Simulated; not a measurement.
# Sc2N2O: from a guess to a relaxed structure, part 3 of 3

Where does this trial cell of Sc2N2O go when cell and atoms are let free?

DFT PBE, scalar-relativistic, plane waves, PAW.

## (6) Changed: ecutwfc 600 eV, xc rpbe

input.yaml reads:

```yaml
crystal:
  lattice:
    - [3.4381949157, 0.0, 0.0]
    - [-1.7190974578, 2.9775641401, 0.0]
    - [0.0, 0.0, 5.7439261542]
  atoms:
    - { symbol: Sc, position: [0.3333333333, 0.6666666667, 0.7444496814] }
    - { symbol: Sc, position: [0.6666666667, 0.3333333333, 0.2555503186] }
    - { symbol: "N", position: [0.3333333333, 0.6666666667, 0.1381829427], spin: 0.78 }
    - { symbol: "N", position: [0.6666666667, 0.3333333333, 0.8618170573], spin: 0.78 }
    - { symbol: O, position: [0.0, 0.0, 0.5], spin: 0.19 }
basis:
  ecutwfc: "600 eV"
kpoints:
  mp_grid: { grid: [12, 12, 8] }
hamiltonian:
  xc: rpbe
scf:
  occupations: { method: gaussian, width: 0.1 }
output:
  forces: true
  eigenvalues: true
  stress: true
magnetization:
  spin_polarized: true
relax:
  adjacent_minimum: "off"
  f_tol: 0.01
  max_steps: 80
  cell: { stress_tol: 0.05 }
```

Launch:

```console
$ dft run input.yaml --threads 1 --pin off --max-ram 2560MiB --backend cpu --events-out ev --progress --plain --runs-dir out
```

Output:

```text
Warning: RAYON_NUM_THREADS=1 ignored (pool sized by the plan → 1); use --threads N
[... 5 set-up lines as earlier in the session ...]
Functional definition: RPBE
[... 2 set-up lines as earlier in the session ...]
  exchange = rpbe_x(kappa = kappa, mu = beta*pi^2/3)
[... 1 set-up line as earlier in the session ...]
Crystal: 5 atoms, lattice volume = 58.803 Å³
Basis set: ecut = 600 eV, 1967 PW (Γ), exchange–correlation on 60×60×96 points (8 copies of the dense FFT grid, shifted against one another)
Bands: 25, of which v1, the nominal top of the filled ones, is band 19 counted from 1 (18 counted from 0)
[... 2 set-up lines as earlier in the session ...]
Magnetic group: BNS 164.85 (UNI 1315), of the structure as read, at distance tolerance 3.9e-5 Å
k-points: 131 of 1152
[... 4 set-up lines as earlier in the session ...]
PAW frozen core: Sc, regenerated for the run's functional, and the local potential with it (the file was generated under x = pbe(κ = 0.804, μ = 0.2195149727645171), c = pbe(β = 0.06672455060314922))
PAW frozen core: N, regenerated for the run's functional, and the local potential with it (the file was generated under x = pbe(κ = 0.804, μ = 0.2195149727645171), c = pbe(β = 0.06672455060314922))
PAW frozen core: O, regenerated for the run's functional, and the local potential with it (the file was generated under x = pbe(κ = 0.804, μ = 0.2195149727645171), c = pbe(β = 0.06672455060314922))
[... 4 set-up lines as earlier in the session ...]
Starting moments: Σ|m| = 1.75 μB on 3 of 5 sites
[... 1 set-up line as earlier in the session ...]
Functional: x = rpbe, c = pbe(β = 0.06672455060314922)
SCF iter   1: F=—  HF=-5618.498196 eV  |F-HF|=—  |Δ(HF+E_count)|=         —  Δρ=4.87e-2 (↑4.64e-2 ↓4.87e-2)  dr2=6.78e0  dr2_m=1.23e-2  M=1.526 μB ∫|m|=1.535 μB  β_m=0.30  ethr=3.10e-3  ⟨swp⟩=4.1  Hψ=23001  notcnv=0
Mixer restart at iter 1: flushing history
preconditioner: auto → Kerker (q_TF=auto, 2.537 Å⁻¹)  [metal: Δε(μ)=0.004 eV  Ē_g=8.297 eV  σ=0.100 eV  W_gap=0.02  n_scr=22 (ndim 8)  ℏωp=22.7 eV  f_vac=0.000  D(μ)=3.46/eV (n_scr^D=34)]
spin=Collinear: Kerker preconditioning applied to the charge; magnetization (m = ρ↑ − ρ↓) channel mixes plain (no charge-response kernel on spin).
SCF iter   2: F=—  HF=-5620.392862 eV  |F-HF|=—  |Δ(HF+E_count)|=    1.89e0  Δρ=2.73e-2 (↑2.45e-2 ↓2.73e-2)  dr2=2.94e0  dr2_m=1.24e-2  M=1.601 μB ∫|m|=1.614 μB  β_m=0.47  ethr=3.10e-3  ⟨swp⟩=2.0  Hψ=12699  notcnv=0  defer=293
SCF iter   3: F=—  HF=-5623.878830 eV  |F-HF|=—  |Δ(HF+E_count)|=    3.49e0  Δρ=1.49e-2 (↑1.49e-2 ↓1.17e-2)  dr2=7.38e-1  dr2_m=1.18e-2  M=1.778 μB ∫|m|=1.796 μB  β_m=0.73  ethr=3.10e-3  ⟨swp⟩=2.0  Hψ=11053  notcnv=0  defer=296
SCF iter   4: F=—  HF=-5624.462505 eV  |F-HF|=—  |Δ(HF+E_count)|=   5.84e-1  Δρ=6.82e-3 (↑6.82e-3 ↓6.51e-3)  dr2=1.06e-1  dr2_m=9.89e-3  M=1.955 μB ∫|m|=1.985 μB  β_m=0.82  ethr=1.94e-3  ⟨swp⟩=2.2  Hψ=11722  notcnv=0  defer=306
SCF iter   5: F=—  HF=-5624.499854 eV  |F-HF|=—  |Δ(HF+E_count)|=         —  Δρ=2.89e-3 (↑2.24e-3 ↓2.89e-3)  dr2=8.43e-3  dr2_m=1.89e-3  M=1.981 μB ∫|m|=2.018 μB  β_m=0.82  ethr=2.79e-4  ⟨swp⟩=2.0  Hψ=10732  notcnv=0  defer=305
Mixer restart at iter 5: flushing history
SCF iter   6: F=—  HF=-5624.503148 eV  |F-HF|=—  |Δ(HF+E_count)|=   3.29e-3  Δρ=1.28e-3 (↑1.28e-3 ↓1.13e-3)  dr2=2.64e-3  dr2_m=3.02e-4  M=1.980 μB ∫|m|=2.016 μB  β_m=0.91  ethr=2.22e-5  ⟨swp⟩=1.7  Hψ=8315  notcnv=0  defer=305
SCF iter   7: F=—  HF=-5624.504916 eV  |F-HF|=—  |Δ(HF+E_count)|=   1.77e-3  Δρ=3.94e-4 (↑3.94e-4 ↓3.49e-4)  dr2=5.48e-4  dr2_m=1.22e-5  M=1.979 μB ∫|m|=2.015 μB  β_m=0.95  ethr=6.94e-6  ⟨swp⟩=2.0  Hψ=9493  notcnv=0  defer=302
SCF iter   8: F=—  HF=-5624.504949 eV  |F-HF|=—  |Δ(HF+E_count)|=   3.32e-5  Δρ=1.54e-4 (↑1.54e-4 ↓1.48e-4)  dr2=1.75e-4  dr2_m=3.35e-7  M=1.979 μB ∫|m|=2.015 μB  β_m=0.98  ethr=1.44e-6  ⟨swp⟩=2.0  Hψ=8960  notcnv=0  defer=302
SCF iter   9: F=—  HF=-5624.504925 eV  |F-HF|=—  |Δ(HF+E_count)|=   2.35e-5  Δρ=1.40e-4 (↑8.22e-5 ↓1.40e-4)  dr2=2.13e-5  dr2_m=1.16e-6  M=1.980 μB ∫|m|=2.015 μB  β_m=0.99  ethr=4.61e-7  ⟨swp⟩=2.3  Hψ=9818  notcnv=0  defer=302
SCF iter  10: F=—  HF=-5624.504982 eV  |F-HF|=—  |Δ(HF+E_count)|=   5.69e-5  Δρ=2.45e-5 (↑2.45e-5 ↓1.84e-5)  dr2=1.74e-6  dr2_m=1.78e-8  M=1.980 μB ∫|m|=2.015 μB  β_m=0.99  ethr=5.59e-8  ⟨swp⟩=2.0  Hψ=9457  notcnv=0  defer=302
SCF iter  11: F=—  HF=-5624.504983 eV  |F-HF|=—  |Δ(HF+E_count)|=   7.84e-7  Δρ=1.35e-5 (↑1.05e-5 ↓1.35e-5)  dr2=6.12e-7  dr2_m=5.62e-9  M=1.980 μB ∫|m|=2.015 μB  β_m=1.00  ethr=4.57e-9  ⟨swp⟩=2.0  Hψ=9192  notcnv=0  defer=302
SCF iter  12: F=—  HF=-5624.504983 eV  |F-HF|=—  |Δ(HF+E_count)|=   3.23e-7  Δρ=4.68e-6 (↑3.45e-6 ↓4.68e-6)  dr2=4.16e-8  dr2_m=4.70e-10  M=1.980 μB ∫|m|=2.015 μB  β_m=1.00  ethr=1.61e-9  ⟨swp⟩=2.0  Hψ=9059  notcnv=0  defer=302
SCF iter  13: F=-5624.504983 eV  HF=-5624.504983 eV  |F-HF|=1.01e-9  |Δ(HF+E_count)|=   4.63e-8  Δρ=1.50e-6 (↑1.50e-6 ↓9.28e-7)  dr2=2.39e-9  dr2_m=2.08e-10  M=1.980 μB ∫|m|=2.015 μB  ethr=1.10e-10  ⟨swp⟩=7.1  Hψ=23730  notcnv=0
SCF 1 converged in 13 iterations: F = -5624.504983 eV  dr2 = 2.39e-9
relax step   1: F+E_penalty+E_count = -5624.50498335 eV  Δ(F+E_penalty+E_count) = +0.000e0 eV  max|allowed force component| = 8.666e-3 eV/Å  Δτ_max = 0.0000 Å  P = +4.391 GPa  Ω = 58.803 Å³  (13 SCF iters, dr2 threshold 1.00e-7 eV, accepted)
Crystal: 5 atoms, lattice volume = 60.641 Å³
Basis set: ecut = 600 eV, 1991 PW (Γ), exchange–correlation on 60×60×96 points (8 copies of the dense FFT grid, shifted against one another)
[... 1 set-up line as earlier in the session ...]
Starting moments: Σ|m| = 1.75 μB on 3 of 5 sites; this step starts from the density that it was given
[... 1 set-up line as earlier in the session ...]
iter 1 solved again at ethr=1.37e-5 eV; its pass at ethr=3.10e-3 eV (dr2=5.22e-3 eV) is discarded
SCF iter   1: F=—  HF=-5624.525634 eV  |F-HF|=—  |Δ(HF+E_count)|=         —  Δρ=1.67e-3 (↑1.67e-3 ↓1.41e-3)  dr2=5.21e-3  dr2_m=1.29e-4  M=1.982 μB ∫|m|=2.022 μB  β_m=0.65  ethr=1.37e-5  ⟨swp⟩=1.0  Hψ=36380  notcnv=0
preconditioner: auto → Kerker (q_TF=auto, 2.337 Å⁻¹)  [metal: Δε(μ)=0.004 eV  Ē_g=16.656 eV  σ=0.100 eV  W_gap=0.02  n_scr=10 (ndim 8)  ℏωp=27.8 eV  f_vac=0.004  D(μ)=1.87/eV (n_scr^D=22)]
spin=Collinear: Kerker preconditioning applied to the charge; magnetization (m = ρ↑ − ρ↓) channel mixes plain (no charge-response kernel on spin).
SCF iter   2: F=—  HF=-5624.526704 eV  |F-HF|=—  |Δ(HF+E_count)|=   1.07e-3  Δρ=8.32e-4 (↑7.47e-4 ↓8.32e-4)  dr2=1.24e-3  dr2_m=4.61e-5  M=1.979 μB ∫|m|=2.019 μB  β_m=0.63  ethr=1.37e-5  ⟨swp⟩=2.4  Hψ=9737  notcnv=0
SCF iter   3: F=—  HF=-5624.527863 eV  |F-HF|=—  |Δ(HF+E_count)|=   1.16e-3  Δρ=3.36e-4 (↑3.36e-4 ↓3.29e-4)  dr2=2.49e-4  dr2_m=2.31e-5  M=1.978 μB ∫|m|=2.018 μB  β_m=0.73  ethr=3.26e-6  ⟨swp⟩=2.0  Hψ=9393  notcnv=0
SCF iter   4: F=—  HF=-5624.527944 eV  |F-HF|=—  |Δ(HF+E_count)|=   8.14e-5  Δρ=1.29e-4 (↑1.29e-4 ↓1.23e-4)  dr2=6.86e-5  dr2_m=2.32e-6  M=1.978 μB ∫|m|=2.017 μB  β_m=0.86  ethr=6.55e-7  ⟨swp⟩=2.0  Hψ=8540  notcnv=0
SCF iter   5: F=—  HF=-5624.527955 eV  |F-HF|=—  |Δ(HF+E_count)|=   1.03e-5  Δρ=8.82e-5 (↑6.06e-5 ↓8.82e-5)  dr2=1.07e-5  dr2_m=6.37e-7  M=1.978 μB ∫|m|=2.018 μB  β_m=0.93  ethr=1.80e-7  ⟨swp⟩=2.0  Hψ=9305  notcnv=0
SCF iter   6: F=—  HF=-5624.527966 eV  |F-HF|=—  |Δ(HF+E_count)|=   1.10e-5  Δρ=3.01e-5 (↑2.20e-5 ↓3.01e-5)  dr2=1.73e-6  dr2_m=1.17e-7  M=1.978 μB ∫|m|=2.018 μB  β_m=0.97  ethr=2.82e-8  ⟨swp⟩=2.0  Hψ=9449  notcnv=0
SCF iter   7: F=—  HF=-5624.527967 eV  |F-HF|=—  |Δ(HF+E_count)|=   1.54e-6  Δρ=1.73e-5 (↑1.73e-5 ↓1.65e-5)  dr2=9.08e-7  dr2_m=6.61e-9  M=1.978 μB ∫|m|=2.018 μB  β_m=0.91  ethr=4.55e-9  ⟨swp⟩=2.0  Hψ=9331  notcnv=0
SCF iter   8: F=-5624.527967 eV  HF=-5624.527967 eV  |F-HF|=3.31e-8  |Δ(HF+E_count)|=   3.99e-8  Δρ=7.19e-6 (↑3.56e-6 ↓7.19e-6)  dr2=8.99e-8  dr2_m=4.35e-9  M=1.978 μB ∫|m|=2.018 μB  ethr=1.32e-9  ⟨swp⟩=4.2  Hψ=23421  notcnv=0
SCF 2 converged in 8 iterations: F = -5624.527967 eV  dr2 = 8.99e-8
relax step   2: F+E_penalty+E_count = -5624.52796713 eV  Δ(F+E_penalty+E_count) = -2.298e-2 eV  max|allowed force component| = 1.145e-1 eV/Å  Δτ_max = 0.0192 Å  P = +0.421 GPa  Ω = 60.641 Å³  energy of the carried Pulay correction = -2.859e-4 eV  (8 SCF iters, dr2 threshold 5.00e-7 eV, accepted)
Crystal: 5 atoms, lattice volume = 60.773 Å³
Basis set: ecut = 600 eV, 2009 PW (Γ), exchange–correlation on 60×60×96 points (8 copies of the dense FFT grid, shifted against one another)
iter 1 solved again at ethr=4.20e-6 eV; its pass at ethr=3.10e-3 eV (dr2=1.59e-3 eV) is discarded
SCF iter   1: F=—  HF=-5624.529432 eV  |F-HF|=—  |Δ(HF+E_count)|=         —  Δρ=1.01e-3 (↑9.91e-4 ↓1.01e-3)  dr2=1.60e-3  dr2_m=1.41e-4  M=1.983 μB ∫|m|=2.024 μB  β_m=0.65  ethr=4.20e-6  ⟨swp⟩=1.2  Hψ=37207  notcnv=0
preconditioner: auto → Kerker (q_TF=auto, 2.337 Å⁻¹)  [metal: Δε(μ)=0.023 eV  Ē_g=16.627 eV  σ=0.100 eV  W_gap=0.13  n_scr=10 (ndim 8)  ℏωp=27.8 eV  f_vac=0.003  D(μ)=1.88/eV (n_scr^D=22)]
spin=Collinear: Kerker preconditioning applied to the charge; magnetization (m = ρ↑ − ρ↓) channel mixes plain (no charge-response kernel on spin).
SCF iter   2: F=—  HF=-5624.530019 eV  |F-HF|=—  |Δ(HF+E_count)|=   5.87e-4  Δρ=4.09e-4 (↑4.09e-4 ↓3.87e-4)  dr2=2.75e-4  dr2_m=2.59e-5  M=1.982 μB ∫|m|=2.023 μB  β_m=0.61  ethr=4.20e-6  ⟨swp⟩=2.0  Hψ=9188  notcnv=0
SCF iter   3: F=—  HF=-5624.530064 eV  |F-HF|=—  |Δ(HF+E_count)|=   4.55e-5  Δρ=1.51e-4 (↑1.39e-4 ↓1.51e-4)  dr2=6.02e-5  dr2_m=2.92e-6  M=1.981 μB ∫|m|=2.022 μB  β_m=0.71  ethr=7.23e-7  ⟨swp⟩=2.5  Hψ=10121  notcnv=0
SCF iter   4: F=—  HF=-5624.530071 eV  |F-HF|=—  |Δ(HF+E_count)|=   6.15e-6  Δρ=5.53e-5 (↑4.45e-5 ↓5.53e-5)  dr2=7.32e-6  dr2_m=3.75e-7  M=1.981 μB ∫|m|=2.022 μB  β_m=0.84  ethr=1.58e-7  ⟨swp⟩=2.0  Hψ=8698  notcnv=0
SCF iter   5: F=—  HF=-5624.530071 eV  |F-HF|=—  |Δ(HF+E_count)|=   5.08e-7  Δρ=2.60e-5 (↑1.90e-5 ↓2.60e-5)  dr2=1.26e-6  dr2_m=3.56e-8  M=1.981 μB ∫|m|=2.022 μB  β_m=0.86  ethr=1.93e-8  ⟨swp⟩=2.0  Hψ=8616  notcnv=0
SCF iter   6: F=—  HF=-5624.530071 eV  |F-HF|=—  |Δ(HF+E_count)|=   3.91e-7  Δρ=9.58e-6 (↑9.58e-6 ↓6.35e-6)  dr2=1.61e-7  dr2_m=7.28e-9  M=1.981 μB ∫|m|=2.022 μB  β_m=0.91  ethr=3.31e-9  ⟨swp⟩=2.0  Hψ=9416  notcnv=0
SCF iter   7: F=-5624.530072 eV  HF=-5624.530072 eV  |F-HF|=1.35e-8  |Δ(HF+E_count)|=   6.84e-8  Δρ=2.75e-6 (↑2.58e-6 ↓2.75e-6)  dr2=2.86e-8  dr2_m=1.69e-10  M=1.981 μB ∫|m|=2.022 μB  ethr=4.23e-10  ⟨swp⟩=2.0  Hψ=18374  notcnv=0
SCF 3 converged in 7 iterations: F = -5624.530072 eV  dr2 = 2.86e-8
relax step   3: F+E_penalty+E_count = -5624.53007155 eV  Δ(F+E_penalty+E_count) = -2.104e-3 eV  max|allowed force component| = 8.117e-2 eV/Å  Δτ_max = 0.0130 Å  P = -0.299 GPa  Ω = 60.773 Å³  energy of the carried Pulay correction = -2.978e-4 eV  (7 SCF iters, dr2 threshold 5.00e-7 eV, accepted)
[... 12 lines left out ...]
relax step   4: F+E_penalty+E_count = -5624.53057793 eV  Δ(F+E_penalty+E_count) = -5.064e-4 eV  max|allowed force component| = 1.839e-2 eV/Å  Δτ_max = 0.0036 Å  P = -0.036 GPa  Ω = 60.714 Å³  energy of the carried Pulay correction = -2.902e-4 eV  (6 SCF iters, dr2 threshold 4.12e-7 eV, accepted)
[... 12 lines left out ...]
relax step   5: F+E_penalty+E_count = -5624.53066761 eV  Δ(F+E_penalty+E_count) = -8.968e-5 eV  max|allowed force component| = 2.956e-3 eV/Å  Δτ_max = 0.0017 Å  P = +0.009 GPa  Ω = 60.702 Å³  energy of the carried Pulay correction = -2.875e-4 eV  (7 SCF iters, dr2 threshold 6.21e-8 eV, accepted)
[... 1 set-up line as earlier in the session ...]
iter 1 solved again at ethr=3.18e-8 eV; its pass at ethr=3.10e-3 eV (dr2=1.21e-5 eV) is discarded
SCF iter   1: F=—  HF=-5624.530943 eV  |F-HF|=—  |Δ(HF+E_count)|=         —  Δρ=3.03e-5 (↑3.03e-5 ↓2.45e-5)  dr2=1.34e-7  dr2_m=1.72e-8  M=1.981 μB ∫|m|=2.022 μB  β_m=0.65  ethr=3.18e-8  ⟨swp⟩=3.0  Hψ=42216  notcnv=0
preconditioner: auto → Kerker (q_TF=auto, 2.338 Å⁻¹)  [metal: Δε(μ)=0.014 eV  Ē_g=16.635 eV  σ=0.100 eV  W_gap=0.08  n_scr=10 (ndim 8)  ℏωp=27.8 eV  f_vac=0.003  D(μ)=1.88/eV (n_scr^D=22)]
spin=Collinear: Kerker preconditioning applied to the charge; magnetization (m = ρ↑ − ρ↓) channel mixes plain (no charge-response kernel on spin).
SCF iter   2: F=—  HF=-5624.530959 eV  |F-HF|=—  |Δ(HF+E_count)|=   1.60e-5  Δρ=1.23e-5 (↑1.23e-5 ↓9.83e-6)  dr2=5.70e-8  dr2_m=2.34e-9  M=1.981 μB ∫|m|=2.022 μB  β_m=0.51  ethr=3.52e-10  ⟨swp⟩=2.0  Hψ=9495  notcnv=0
SCF iter   3: F=—  HF=-5624.530961 eV  |F-HF|=—  |Δ(HF+E_count)|=   1.58e-6  Δρ=6.75e-6 (↑6.75e-6 ↓5.41e-6)  dr2=1.07e-8  dr2_m=8.57e-10  M=1.981 μB ∫|m|=2.022 μB  β_m=0.71  ethr=1.50e-10  ⟨swp⟩=2.0  Hψ=9436  notcnv=0
SCF iter   4: F=—  HF=-5624.530961 eV  |F-HF|=—  |Δ(HF+E_count)|=   7.23e-7  Δρ=6.84e-7 (↑6.84e-7 ↓5.68e-7)  dr2=5.41e-10  dr2_m=6.07e-11  M=1.981 μB ∫|m|=2.022 μB  β_m=0.86  ethr=2.82e-11  ⟨swp⟩=2.0  Hψ=9462  notcnv=0
SCF iter   5: F=—  HF=-5624.530962 eV  |F-HF|=—  |Δ(HF+E_count)|=   1.52e-7  Δρ=1.41e-7 (↑1.39e-7 ↓1.41e-7)  dr2=1.11e-10  dr2_m=5.29e-13  M=1.981 μB ∫|m|=2.022 μB  β_m=0.93  ethr=1.42e-12  ⟨swp⟩=2.0  Hψ=10373  notcnv=0
SCF iter   6: F=—  HF=-5624.530962 eV  |F-HF|=—  |Δ(HF+E_count)|=  4.18e-11  Δρ=9.20e-8 (↑9.20e-8 ↓9.11e-8)  dr2=6.10e-11  dr2_m=1.08e-13  M=1.981 μB ∫|m|=2.022 μB  β_m=0.96  ethr=1.00e-12  ⟨swp⟩=1.1  Hψ=6574  notcnv=0
SCF iter   7: F=-5624.530962 eV  HF=-5624.530962 eV  |F-HF|=2.73e-12  |Δ(HF+E_count)|=  3.64e-12  Δρ=7.21e-8 (↑5.26e-8 ↓7.21e-8)  dr2=7.17e-12  dr2_m=2.54e-13  M=1.981 μB ∫|m|=2.022 μB  ethr=1.00e-12  ⟨swp⟩=3.1  Hψ=17110  notcnv=0
SCF 6 converged in 7 iterations: F = -5624.530962 eV  dr2 = 7.17e-12
relax step   6: F+E_penalty+E_count = -5624.53096152 eV  Δ(F+E_penalty+E_count) = -2.939e-4 eV  max|allowed force component| = 2.961e-3 eV/Å  Δτ_max = 0.0000 Å  P = +0.010 GPa  Ω = 60.702 Å³  stress off target by 3.16e-2 GPa  SCF on the basis re-selected at this cell (its energy is not comparable with the rows above)  (7 SCF iters)
basis re-selected at this cell: Δ(F+E_penalty+E_count) = -2.939e-4 eV, ΔP = +0.001 GPa vs the last step (what re-selecting the basis moved, of the pressure what is left beyond the Pulay correction that the steps carried, after the strain that the cell walked since its last selection, with what the two solves' SCF thresholds leave and, on support functions, any second-order correction that the steps lacked; it is no measure of the basis error at this ecutwfc). This SCF's stress stands 3.16e-2 GPa from its target on what of the cell is left free (relax.cell.stress_tol is 5.00e-2 GPa) and its largest allowed force component is 2.96e-3 eV/Å (relax.f_tol is 1.00e-2 eV/Å): within both
SCF converged after 7 iterations
Magnetization: 1.9809 μB (19.9904 up, 18.0096 down)
Absolute magnetization: 2.0249 μB (∫|ρ↑−ρ↓|, with the PAW one-centre terms)
Spin contamination: 0.0162 ħ² per cell (⟨S²⟩ above its minimum at these occupations)
Per-site moments (μB) at R_I (Å): [(0.03638267863497552, 0.8719870292938525), (0.03638267863497537, 0.8719870292938525), (0.7135497410775897, 0.8719870292938525), (0.7135497410775898, 0.8719870292938525), (0.20310531984952387, 1.0172466587092182)]
Free energy (F): -5624.530962 eV
Harris-Foulkes:  -5624.530962 eV  (|F-HF|=2.73e-12)
Internal energy: -5624.521575 eV  (E = F + TS)
E sigma→0 (E₀):  -5624.526268 eV
Entropy (-TS):   -0.009387 eV (-1.877 meV/atom)
Fermi energy:    9.415956 eV
--- Per-component energies (eV) ---
  E_band       = -273.801355
  E_kinetic    = 956.365227
  E_local      = -2112.612205  (includes V_loc(G=0)·N_el)
  E_nonlocal   = 295.963497
  E_hartree    = 696.589764
  E_xc         = -405.898149
  E_vxc        = -507.993199  (∫ρ·V_xc dr)
  E_paw        = -2332.089274  (= ΣΔE_a)
  E_vpaw       = -298.704796  (= ΣTr[D̂ρ^β])
  E_aug_tail   = 0.000623  (compensation charges beyond the density's cutoff)
  E_ewald      = -2722.679379
  E_core_change = -0.161678  (= ΣΔE_core)
  E_smearing   = -0.009387  (= −TS)
  E_closure    = -0.000000  (closes the sum)
  Σ components = -5624.530962   (vs F -5624.530962, Δ=0.00e0)
--- Forces (eV/Å), atoms counted from 1 ---
  atom   1  Sc    -0.00000000     0.00000000     0.00184749
  atom   2  Sc     0.00000000    -0.00000000    -0.00184749
  atom   3  N     -0.00000000     0.00000000    -0.00296084
  atom   4  N      0.00000000    -0.00000000     0.00296084
  atom   5  O      0.00000000    -0.00000000     0.00000000
  max |Σ_I F_I| component: 5.55e-17 eV/Å
--- Stress (GPa, compression-positive) ---
        0.030085       0.000000      -0.000000
        0.000000       0.030085      -0.000000
       -0.000000      -0.000000      -0.031576
  P = ⅓ Tr σ = 0.0095 GPa (0.095 kbar)
--- Band table (eV; the first three rows and the last of 262) ---
  k-point 0 ↑: bands = ["-38.8050", "-38.7768", "-17.5985", "-17.3029", "-17.2695", "-17.2695", "-17.2380", "-17.2380", "-7.6233", "-4.3646", "-3.1357", "6.0056", "6.4761", "6.5045", "6.5045", "6.6363", "6.6363", "8.5315", "8.5315", "9.5925", "12.9133", "12.9133", "12.9779", "14.1246", "14.1246"]
  k-point 1 ↑: bands = ["-38.8039", "-38.7779", "-17.5880", "-17.3144", "-17.2684", "-17.2684", "-17.2392", "-17.2392", "-7.6144", "-4.3923", "-3.1085", "5.7594", "6.3332", "6.3332", "6.7576", "6.8459", "6.8459", "8.4907", "8.4907", "9.4567", "12.9571", "12.9571", "13.0586", "14.0581", "14.0581"]
  k-point 2 ↑: bands = ["-38.8009", "-38.7809", "-17.5582", "-17.3466", "-17.2653", "-17.2653", "-17.2423", "-17.2423", "-7.5927", "-4.4558", "-3.0464", "5.4405", "6.1634", "6.1634", "7.1224", "7.1224", "7.1889", "8.3785", "8.3785", "9.1260", "13.0713", "13.0713", "13.2134", "13.8997", "13.8997"]
  k-point 130 ↓: bands = ["-38.7231", "-38.7231", "-17.4748", "-17.4748", "-17.3709", "-17.3525", "-17.2935", "-17.2935", "-6.9980", "-2.1648", "-2.1648", "5.8005", "5.8005", "6.3001", "7.3283", "8.4340", "8.4340", "9.4342", "9.4342", "9.6728", "13.2031", "13.4522", "14.2917", "14.3636", "14.3636"]
--- Relaxed structure (5 steps of the walk, 5 accepted, 1 SCFs on fresh bases) ---
  F+E_penalty+E_count = -5624.53096152 eV   max|allowed force component| = 2.961e-3 eV/Å   (the final SCF, on the basis selected at the relaxed cell)
  cell:  # Å, volume = 60.7023 Å³
    - [3.4816338711559967, -2.9232206188233846e-11, 4.919578690140311e-18]
    - [-1.7408169355526826, 3.0151833791120666, -2.4597893450701564e-18]
    - [8.218759377831061e-18, -6.900351223751959e-29, 5.782398058138168]
  atoms:
    - { symbol: Sc, position: [0.3333333333333333, 0.6666666666666666, 0.7470556198054514] }
    - { symbol: Sc, position: [0.6666666666666666, 0.33333333333333337, 0.2529443801945487] }
    - { symbol: N, position: [0.3333333333333333, 0.6666666666666666, 0.13980294411131441] }
    - { symbol: N, position: [0.6666666666666666, 0.33333333333333337, 0.8601970558886858] }
    - { symbol: O, position: [0.0, 1.7282059520940048e-35, 0.5] }
```

Run time: 3.9 min. Hardware: 1 thread of Intel Xeon Platinum 8259CL at 2.50GHz (Skylake/Cascade Lake), shared host; peak memory 0.82 GiB.

| run | ending | energy change | pressure (GPa) | gap (eV) | abs. moment (μB) | force (eV/Å) | cycles | time |
| --- | --- | --- | --- | --- | --- | --- | --- | --- |
| step 5 | converged | - | 0.0 | 0.00 | 2.00 | 0.00 | - | 2.4 min |
| variant | converged | not comparable | 0.0 | 0.00 | 2.02 | 0.00 | - | 3.9 min |

A change of functional puts the total energy on another scale; the final volume goes from 58.89 to 60.70 Å³. The cutoff changed too. Cost: 3.9 min against 2.4 min.

## (7) Outcome

What follows sums up all 3 parts. Changes of volume or cell count from the first structure of part 1.

| quantity | value |
| --- | --- |
| symmetry at the end (tolerance 0.05 Å) | space group P-3m1 (No. 164) |
| conventional cell | a = 3.448 Å, b = 3.448 Å, c = 5.718 Å, α = 90.00°, β = 90.00°, γ = 120.00° |
| volume | 11.78 Å³/atom |
| energy over the elements (uncorrected; H, N, O, F and Cl as molecules) | -1.32 eV/atom |
| gap on the mesh | none (metal) |
| total moment | 1.97 μB/cell |

In words: The space group P-3m1 (No. 164) is kept, and the volume per atom grows by 6.1 % from the first guess. It lies below the elements, which doesn't yet make it stable: competing phases were not computed in this session. No finished test with a distortion of lower symmetry is shown, so the end may be a saddle point. Other magnetic orders were not searched.
